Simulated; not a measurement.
# Sn: stress in a strained cell

Sn is deformed so: equal xx and yy strain of -2 %. What stress and forces result, by LAPW, PAW and all-electron datasets made for the crystal?

Computed with an electronic-structure code (DFT LDA, scalar-relativistic, unless a step's input says otherwise).

**Experimental background.**

White tin ($\beta$-Sn): measured values

Q: Which phase is meant, and what are its cell and bond lengths?
A: The phase is metallic white tin, tetragonal $I4_1/amd$, which survives metastably at low temperature, where grey tin is stable. Rietveld refinement of the tin in a ball-milled Si-Ni-Sn-Al composite gives $a = 5.8303 \pm 0.0002$ Å and $c = 3.1822 \pm 0.0001$ Å [7, 8]. Scanning 3DXRD on a whisker from a tin coating on copper gives smaller averages, 5.812 and 3.170 Å, which the source warns may not be stress-free [9]; the composite agrees better with the usual 5.83 and 3.18 Å. EXAFS on bulk tin at room temperature finds four neighbours at 3.02 Å and two at 3.18 Å [10]. Thermal expansion up to room temperature lengthens the cell by some tenths of a per cent over a static one, more along $c$ than along $a$.

Q: At what temperature does it become superconducting?
A: Resistance falls sharply to zero at 3.8 K in a film grown by molecular beam epitaxy on an InAlSb buffer [1]. Magnetometry on a $^{119}$Sn foil gives $3.85 \pm 0.05$ K [2]. Both lie slightly above the usual bulk value of 3.7 K.

Q: What is the $^{119}$Sn isomer shift?
A: At room temperature, relative to BaSnO$_3$, it is $2.56 \pm 0.01$ mm/s for $\beta$-Sn in a decomposed Sr-Sn-O sample [3] and $2.56 \pm 0.02$ mm/s for bulk metal [5]. A 30 nm polycrystalline film on SiO$_2$/Si gives $2.64 \pm 0.01$ mm/s relative to SnO$_2$ [4]. The two oxides have nearly the same zero, so the choice of reference does not explain the difference. A value quoted from earlier work is 2.60 mm/s at 4.2 K [3].

Q: How does the Knight shift respond to pressure?
A: NMR on high-purity powder gives the perpendicular component for $^{119}$Sn minus the $^{63}$Cu shift of copper metal. At 4.2 K this difference falls from 0.439% at ambient pressure to 0.342% at 9.33 GPa; at room temperature it falls from 0.463% to 0.363% at 8.89 GPa [11]. The copper shift must be added to obtain that of tin itself.

Q: What is known of its vibrations and its reaction with lithium?
A: The film on InAlSb shows a Raman peak at 125 cm$^{-1}$, assigned to the optical phonon of $\beta$-Sn [1]. In lithium cells at room temperature, the plateau assigned to Li$_2$Sn$_5$ formation lies at 0.64 V against Li/Li$^+$ [6]. Being measured under current during lithiation, it lies below the equilibrium voltage.

Sources

[1] "Controlling structural phases of Sn through lattice engineering" (2024, arXiv:2407.17609)
[2] "The influence of phonon softening on the superconducting critical temperature of Sn nanostructures" (2020, doi:10.1038/s41598-020-62617-4)
[3] "Negative ionic states of tin in the oxide superconductor Sr$_{3-x}$SnO revealed by M\"{o}ssbauer spectroscopy" (2019, arXiv:1911.12934)
[4] "Structural and electronic properties of the pure and stable elemental 3D topological Dirac semimetal $\alpha$-Sn" (2019, arXiv:1912.01470)
[5] "Role of Structure and Composition on the Performances of P-Type Tin Oxide Thin-Film Transistors Processed at Low-Temperatures" (2019, doi:10.3390/nano9030320)
[6] "Structural and Electrochemical Properties of Type VIII Ba8Ga16−δSn30+δ Clathrate (δ ≈ 1) during Lithiation" (2021, doi:10.1021/acsami.1c07240)
[7] "Role of silicon and carbon on the structural and electrochemical properties of Si-Ni$_{3.4}$Sn$_4$-Al-C anodes for Li-ion batteries" (2020, arXiv:2006.12552)
[8] "Impact of Surface Chemistry of Silicon Nanoparticles on the Structural and Electrochemical Properties of Si/Ni3.4Sn4 Com-posite Anode for Li-Ion Batteries" (2021, arXiv:2101.01560)
[9] "Scanning 3DXRD Measurement of Grain Growth, Stress, and Formation of Cu6Sn5 around a Tin Whisker during Heat Treatment" (2019, doi:10.3390/ma12030446)
[10] "Metallic tin quantum sheets confined in graphene toward high-efficiency carbon dioxide electroreduction" (2016, doi:10.1038/ncomms12697)
[11] "Space efficient opposed-anvil high-pressure cell and its application to optical and NMR measurements up to 9 GPa" (2009, arXiv:0910.1767)

This is context; the session makes no direct comparison.

## Step 1: The starting structure

The structure is tetragonal, space group I4_1/amd (No. 141). The conventional cell has a = 5.832 Å, b = 5.832 Å, c = 3.181 Å, α = 90.00°, β = 90.00°, γ = 90.00°. Sn (site symmetry -4m2) has 6 Sn at 3.02 to 3.18 Å as nearest neighbours.

Structure file:

```
CELL_PARAMETERS angstrom
-2.91585 2.91585 1.59065
2.91585 -2.91585 1.59065
2.91585 2.91585 -1.59065
ATOMIC_POSITIONS crystal
Sn 0.00000 0.00000 0.00000
Sn 0.75000 0.25000 0.50000
```

Atoms are numbered in the order of the input: Sn1, Sn2.

## Step 2: After the deformation

Space group I4_1/amd before, I4_1/amd after.

## Step 3: Full-potential LAPW

input.yaml reads:

```yaml
crystal:
  lattice:
    - [-2.857533, 2.857533, 1.59065]
    - [2.857533, -2.857533, 1.59065]
    - [2.857533, 2.857533, -1.59065]
  atoms:
    - { symbol: Sn, position: [0.0, 0.0, 0.0] }
    - { symbol: Sn, position: [0.75, 0.25, 0.5] }
kpoints:
  mp_grid: { grid: [15, 15, 10] }
  band_path:
    path:
      - [0.0, 0.0, 0.0]
      - [0.0, 0.0, 0.5]
      - [-0.5, 0.5, 0.5]
      - [0.0, 0.0, 0.0]
      - [0.3274652201, 0.3274652201, -0.3274652201]
      - [-0.3274652201, 0.6725347799, 0.3274652201]
      - [-0.5, 0.5, 0.5]
      - [0.0, 0.0, 0.5]
      - [0.25, 0.25, 0.25]
    npoints: 5
scf:
  occupations: { method: fermi_dirac, width: 0.05 }
hamiltonian:
  xc: lda
  pseudopotentials: { kind: all_electron, lapw: { basis_error: 0.00025 } }
output:
  forces: true
  stress: true
  eigenvalues: true
```

Launch:

```
$ dft run input.yaml --threads 1 --pin off --max-ram 3072MiB --backend cpu --events-out ev --progress --plain --runs-dir out
```

The program printed, cut to the lines that bear on the results:

```text
Warning: crystal.symmetry: narrowed to the stabiliser of the k-point mesh — unitary ops 16 → 4; excluded 12 operations that carry a point of the 15×15×10 mesh (shift [0, 0, 0]) off the mesh (the run samples exactly the mesh kpoints.mp_grid names, as under crystal.symmetry.detect: false, [...]
LAPW: plane waves up to 8.235 Å⁻¹, error target 2.5e-4 eV per atom; small_component_spin mean_spin; Sn in spheres of 1.483 Å, 22 of its electrons in bands, Dirac shells []
[...]
Pseudopotentials: kind: all_electron
Pseudopotential: Sn, LAPW, valence charge 22, Koelling and Harmon's equation, gaussian nucleus
Functional definition: SPW92
[...]
Crystal: 2 atoms, lattice volume = 51.954 Å³
Basis set: ecut = 258.3945671182527 eV, 493 PW (Γ), FFT grids on a1+a2, a2, a3, exchange–correlation at level 2
Bands: 27, of which v1, the nominal top of the filled ones, is band 22 counted from 1 (21 counted from 0)
Symmetry: 4 space group operations
k-points: 608 of 2250
[...]
SCF iter   1: F=—  HF=-335889.881706 eV  |F-HF|=—  |Δ(HF+E_count)|=         —  Δρ=1.08e-2  dr2=4.28e-2  ethr=9.67e-5  ⟨swp⟩=3.0  Hψ=112413  notcnv=0
[...]
the basis was enlarged: its passes take 92.9 KiB over the memory plan, 1 of 1 planned eigensolver slots
[...]
SCF iter   8: F=-335889.842414 eV  HF=-335889.842414 eV  |F-HF|=1.11e-9  |Δ(HF+E_count)|=   1.05e-7  Δρ=5.42e-6  dr2=1.12e-8  ethr=8.35e-10  ⟨swp⟩=2.0  Hψ=47158  notcnv=0
[...]
NSCF: frozen V_eff on 41 k-points
SCF converged after 8 iterations
Free energy (F): -335889.842414 eV
[...]
E sigma→0 (E₀):  -335889.838253 eV
Entropy (-TS):   -0.008321 eV (-4.161 meV/atom)
Fermi energy:    14.145956 eV
[...]
--- Forces (eV/Å), atoms counted from 1 ---
  atom   1  Sn     0.00254594    -0.00254594     0.00000000
  atom   2  Sn    -0.00254594     0.00254594     0.00000000
[...]
--- Stress (GPa, compression-positive) ---
        1.198444      -0.064869       0.007565
       -0.064869       1.198444       0.007565
        0.007565       0.007565      -0.746377
  P = ⅓ Tr σ = 0.5502 GPa (5.502 kbar)
--- Band table (eV; the first three rows and the last of 608) ---
  k-point 0: bands = ["-114.7976", "-114.7964", "-70.7247", "-70.7243", "-70.7162", "-70.7155", "-70.7060", "-70.7053", "-7.4681", "-7.3341", "-7.3206", "-7.2723", "-7.1261", "-7.1255", "-7.1114", "-7.1108", "-7.0021", "-6.8776", "2.6488", "10.7327", "12.1429", "12.1432", "17.2512", [...]
[...]
```

Wall time 90 s (1 thread of Intel Xeon 6975P-C (Granite Rapids), shared host); peak memory 1.8 GiB.

In short: pressure 0.55 GPa; no gap; largest force 0.004 eV/Å.

## Step 4: PAW on the default files

input.yaml reads:

```yaml
crystal:
  lattice:
    - [-2.857533, 2.857533, 1.59065]
    - [2.857533, -2.857533, 1.59065]
    - [2.857533, 2.857533, -1.59065]
  atoms:
    - { symbol: Sn, position: [0.0, 0.0, 0.0] }
    - { symbol: Sn, position: [0.75, 0.25, 0.5] }
kpoints:
  mp_grid: { grid: [15, 15, 10] }
scf:
  occupations: { method: fermi_dirac, width: 0.05 }
hamiltonian:
  xc: lda
  pseudopotentials: { kind: paw }
output:
  forces: true
  stress: true
  eigenvalues: true
  efg: { contact_densities: true }
```

Launch:

```
$ dft run input.yaml --threads 1 --pin off --max-ram 3072MiB --backend cpu --events-out ev --progress --plain --runs-dir out
```

The program printed, cut to the lines that bear on the results:

```text
Warning: crystal.symmetry: narrowed to the stabiliser of the k-point mesh — unitary ops 16 → 4; excluded 12 operations that carry a point of the 15×15×10 mesh (shift [0, 0, 0]) off the mesh (the run samples exactly the mesh kpoints.mp_grid names, as under crystal.symmetry.detect: false, [...]
Sn: output.efg is read without spin–orbit coupling, which moves field gradients at and beside such atoms by some per cent and up to a factor of two; PAW files take it under magnetization.noncollinear and magnetization.spin_orbit
[...]
Pseudopotentials: kind: paw
Pseudopotential: Sn, paw, valence charge 14, recommended cutoff 420 eV (normal)
Functional definition: SPW92
[...]
Crystal: 2 atoms, lattice volume = 51.954 Å³
Basis set: ecut = 420 eV, 1013 PW (Γ)
Bands: 18, of which v1, the nominal top of the filled ones, is band 14 counted from 1 (13 counted from 0)
Symmetry: 4 space group operations
k-points: 608 of 2250
[...]
E sigma→0 (E₀):  -11759.057010 eV
Entropy (-TS):   -0.008323 eV (-4.161 meV/atom)
Fermi energy:    11.062653 eV
[...]
--- Forces (eV/Å), atoms counted from 1 ---
  atom   1  Sn     0.00253266    -0.00253266     0.00000000
  atom   2  Sn    -0.00253266     0.00253266     0.00000000
[...]
--- Stress (GPa, compression-positive) ---
        1.185695      -0.064910       0.007418
       -0.064910       1.185695       0.007418
        0.007418       0.007418      -0.763218
  P = ⅓ Tr σ = 0.5361 GPa (5.361 kbar)
--- PAW observables at the nuclei: V_zz in 10²¹ V/m², potentials from the cell's mean, atoms counted from 1 ---
  atom   1  Sn V_zz =    +5.304060   η = 0.0625   by run symmetry: allowed
            electrostatic potential = -8174.997601 V   contact ρ = 1231483.758930 e/Å³
  atom   2  Sn V_zz =    +5.304060   η = 0.0625   by run symmetry: allowed
            electrostatic potential = -8174.997601 V   contact ρ = 1231483.758930 e/Å³
--- Band table (eV; the first three rows and the last of 608) ---
  k-point 0: bands = ["-10.5634", "-10.4323", "-10.4165", "-10.3706", "-10.2244", "-10.2238", "-10.2098", "-10.2091", "-10.0989", "-9.9743", "-0.4339", "7.6478", "9.0608", "9.0610", "14.1674", "17.6204", "17.6210", "17.7946"]
[...]
```

Wall time 15 s (1 thread of Intel Xeon 6975P-C (Granite Rapids), shared host); peak memory 0.73 GiB.

Read from it: pressure 0.54 GPa; no gap; largest force 0.004 eV/Å; Vzz Sn1 5.3 (10²¹ V/m²).

## Step 5: Datasets made for this crystal

input.yaml: that of step 4 with these lines changed.

```diff
@@ -14,3 +14,3 @@
   xc: lda
-  pseudopotentials: { kind: paw }
+  pseudopotentials: { kind: all_electron, datasets: crystal }
 output:
```

Launch:

```
$ dft run input.yaml --threads 1 --pin off --max-ram 3072MiB --backend cpu --events-out ev --progress --plain --runs-dir out
```

The program printed, cut to the lines that bear on the results:

```text
Warning: crystal.symmetry: narrowed to the stabiliser of the k-point mesh — unitary ops 16 → 4; excluded 12 operations that carry a point of the 15×15×10 mesh (shift [0, 0, 0]) off the mesh (the run samples exactly the mesh kpoints.mp_grid names, as under crystal.symmetry.detect: false, [...]
band count auto-derived: 20 (N_el = 28.0; filled up to band 14; 18 by the electrons, moments and atoms)
Sn: output.efg is read without spin–orbit coupling, which moves field gradients at and beside such atoms by some per cent and up to a factor of two; PAW files take it under magnetization.noncollinear and magnetization.spin_orbit
[...]
Pseudopotentials: kind: all_electron
Pseudopotential: Sn, paw, valence charge 14, recommended cutoff 260 eV (normal), Koelling and Harmon's equation, gaussian nucleus
Functional definition: SPW92
[...]
Crystal: 2 atoms, lattice volume = 51.954 Å³
Basis set: ecut = 260 eV, 509 PW (Γ)
Bands: 20, of which v1, the nominal top of the filled ones, is band 14 counted from 1 (13 counted from 0)
[...]
  The terms above E_closure are by the made datasets' own strengths, without shells solved beside the bands.
--- Forces (eV/Å), atoms counted from 1 ---
  atom   1  Sn     0.00252857    -0.00252857     0.00000000
  atom   2  Sn    -0.00252857     0.00252857     0.00000000
[...]
--- Stress (GPa, compression-positive) ---
        1.198997      -0.064867       0.007519
       -0.064867       1.198997       0.007519
        0.007519       0.007519      -0.746467
  P = ⅓ Tr σ = 0.5505 GPa (5.505 kbar)
--- PAW observables at the nuclei: V_zz in 10²¹ V/m², potentials from the cell's mean, atoms counted from 1 ---
  atom   1  Sn V_zz =    +5.382541   η = 0.0622   by run symmetry: allowed
            electrostatic potential = -8170.973300 V   contact ρ = 1231366.492127 e/Å³
  atom   2  Sn V_zz =    +5.382541   η = 0.0622   by run symmetry: allowed
            electrostatic potential = -8170.973300 V   contact ρ = 1231366.492127 e/Å³
--- Band table (eV; the first three rows and the last of 608) ---
  k-point 0: bands = ["-7.4680", "-7.3339", "-7.3204", "-7.2721", "-7.1258", "-7.1253", "-7.1111", "-7.1106", "-7.0020", "-6.8775", "2.6488", "10.7327", "12.1429", "12.1432", "17.2512", "20.7015", "20.7021", "20.8775"]
[...]
```

It took 44 s on 1 thread of Intel Xeon 6975P-C (Granite Rapids), shared host; peak memory 1.4 GiB.

This run gives: pressure 0.55 GPa; no gap; largest force 0.004 eV/Å; Vzz Sn1 5.4 (10²¹ V/m²).

## Step 6: Stress and forces compared

Stress (GPa, compression positive):

```csv
method,xx,yy,zz,yz,xz,xy
LAPW,1.20,1.20,-0.75,0.01,0.01,-0.06
PAW,1.19,1.19,-0.76,0.01,0.01,-0.06
crystal datasets,1.20,1.20,-0.75,0.01,0.01,-0.06
```

Forces (eV/Å):

```
atom  LAPW x  LAPW y  LAPW z   PAW x   PAW y  PAW z  crystal datasets x  crystal datasets y  crystal datasets z
 Sn1   0.003  -0.003   0.000   0.003  -0.003  0.000               0.003              -0.003               0.000
 Sn2  -0.003   0.003   0.000  -0.003   0.003  0.000              -0.003               0.003               0.000
```

| method | pressure (GPa) | largest force (eV/Å) | Vzz Sn1 (10²¹ V/m²) | SCF cycles, all passes |
| --- | --- | --- | --- | --- |
| LAPW | 0.55 | 0.004 | – | 8 |
| PAW | 0.54 | 0.004 | 5.30 | 7 |
| crystal datasets | 0.55 | 0.004 | 5.38 | 8 |

## Step 7: What came out

| quantity | value |
| --- | --- |
| pressure | LAPW 0.55, PAW 0.54, crystal datasets 0.55 GPa |
| largest shear or deviatoric stress (LAPW) | 1.30 GPa |

What this shows: The largest part of the stress beyond the pressure is 1.30 GPa in size, in the zz component; the atoms are carried along and not relaxed. No run of the undeformed cell stands beside it, so the pressure holds what the given cell had before the change. PAW: stress within 0.02 GPa of LAPW. Crystal datasets: stress within 0.01 GPa of LAPW. The k mesh doesn't keep the crystal's whole symmetry, which leaves small spurious terms.
